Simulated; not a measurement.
Geometry optimisation, DFT PBE, scalar-relativistic, plane waves, PAW.

The input (input.yaml):

```yaml
crystal:
  lattice:
    - [0.0, 4.1988, 4.1988]
    - [4.1988, 0.0, 4.1988]
    - [4.1988, 4.1988, 0.0]
  atoms:
    - { symbol: Mg, position: [0.0, 0.0, 0.0] }
    - { symbol: O, position: [0.25, 0.25, 0.25] }
    - { symbol: Mg, position: [0.0, 0.0, 0.5] }
    - { symbol: O, position: [0.25, 0.25, 0.75] }
    - { symbol: Mg, position: [0.0, 0.5, 0.0] }
    - { symbol: O, position: [0.25, 0.75, 0.25] }
    - { symbol: Mg, position: [0.0, 0.5, 0.5] }
    - { symbol: O, position: [0.25, 0.75, 0.75] }
    - { symbol: Mg, position: [0.5, 0.0, 0.0] }
    - { symbol: O, position: [0.75, 0.25, 0.25] }
    - { symbol: Mg, position: [0.5, 0.0, 0.5] }
    - { symbol: O, position: [0.75, 0.25, 0.75] }
    - { symbol: Mg, position: [0.5, 0.5, 0.0] }
    - { symbol: O, position: [0.75, 0.75, 0.25] }
    - { symbol: Mg, position: [0.5, 0.5, 0.5] }
    - { symbol: O, position: [0.75, 0.75, 0.75] }
    - { symbol: Au, position: [0.63417755, 0.59987376, 1.13660795], spin: 1.0 }
magnetization:
  spin_polarized: true
basis:
  ecutwfc: 420.0
kpoints:
  mp_grid: { grid: [2, 2, 2] }
hamiltonian:
  xc: pbe
  pseudopotentials: { kind: paw, paw: { folder: soft_1 } }
scf:
  occupations: { method: gaussian, width: 0.02 }
  lower_state_search: "off"
relax:
  f_tol: 0.03
  max_steps: 60
  adjacent_minimum: "off"
```

Run as:

```bash
$ dft run input.yaml --threads 2 --pin off --max-ram 5120MiB --backend cpu --events-out ev --progress --plain --runs-dir out
```

Problem. Where does it end, and by what steps?

Solution. The forces met the threshold. Limits of this set-up: coarse k mesh, a small cell, in which the defect meets its images. After 8 steps the energy has fallen by 19.678 eV; O10 moved furthest, 0.34 Å. The start is strongly strained (largest force component 15 eV/Å).

```csv
step,energy less start (eV),largest force component (eV/Å),accepted
0,0.0000,15.204,yes
1,-15.3824,5.297,yes
2,-19.5752,0.959,yes
3,-19.6653,0.228,yes
4,-19.6732,0.159,yes
5,-19.6767,0.070,yes
6,-19.6771,0.039,yes
7,-19.6776,0.033,yes
8,-19.6780,0.016,yes
```

```xyz
17
Lattice="0.0000 4.1988 4.1988 4.1988 0.0000 4.1988 4.1988 4.1988 0.0000" Properties=species:S:1:pos:R:3
Mg 0.005 0.003 -0.002
O 2.108 2.116 2.084
Mg 2.096 2.095 -0.004
O 4.182 4.191 2.082
Mg 1.904 0.195 2.290
O 4.364 1.932 4.068
Mg 4.227 2.070 2.128
O 6.313 4.186 4.213
Mg 0.150 1.951 2.249
O 1.902 4.396 4.001
Mg 2.097 4.202 2.105
O 4.183 6.316 4.207
Mg 1.908 1.912 4.008
O 4.368 4.331 6.468
Mg 4.390 4.396 4.002
O 6.168 6.133 6.462
Au 7.309 7.396 5.207
```

Run time: 84 s on 2 threads of AMD EPYC 7B13 (Zen 3), with other jobs on the host, peak memory 0.97 GiB.
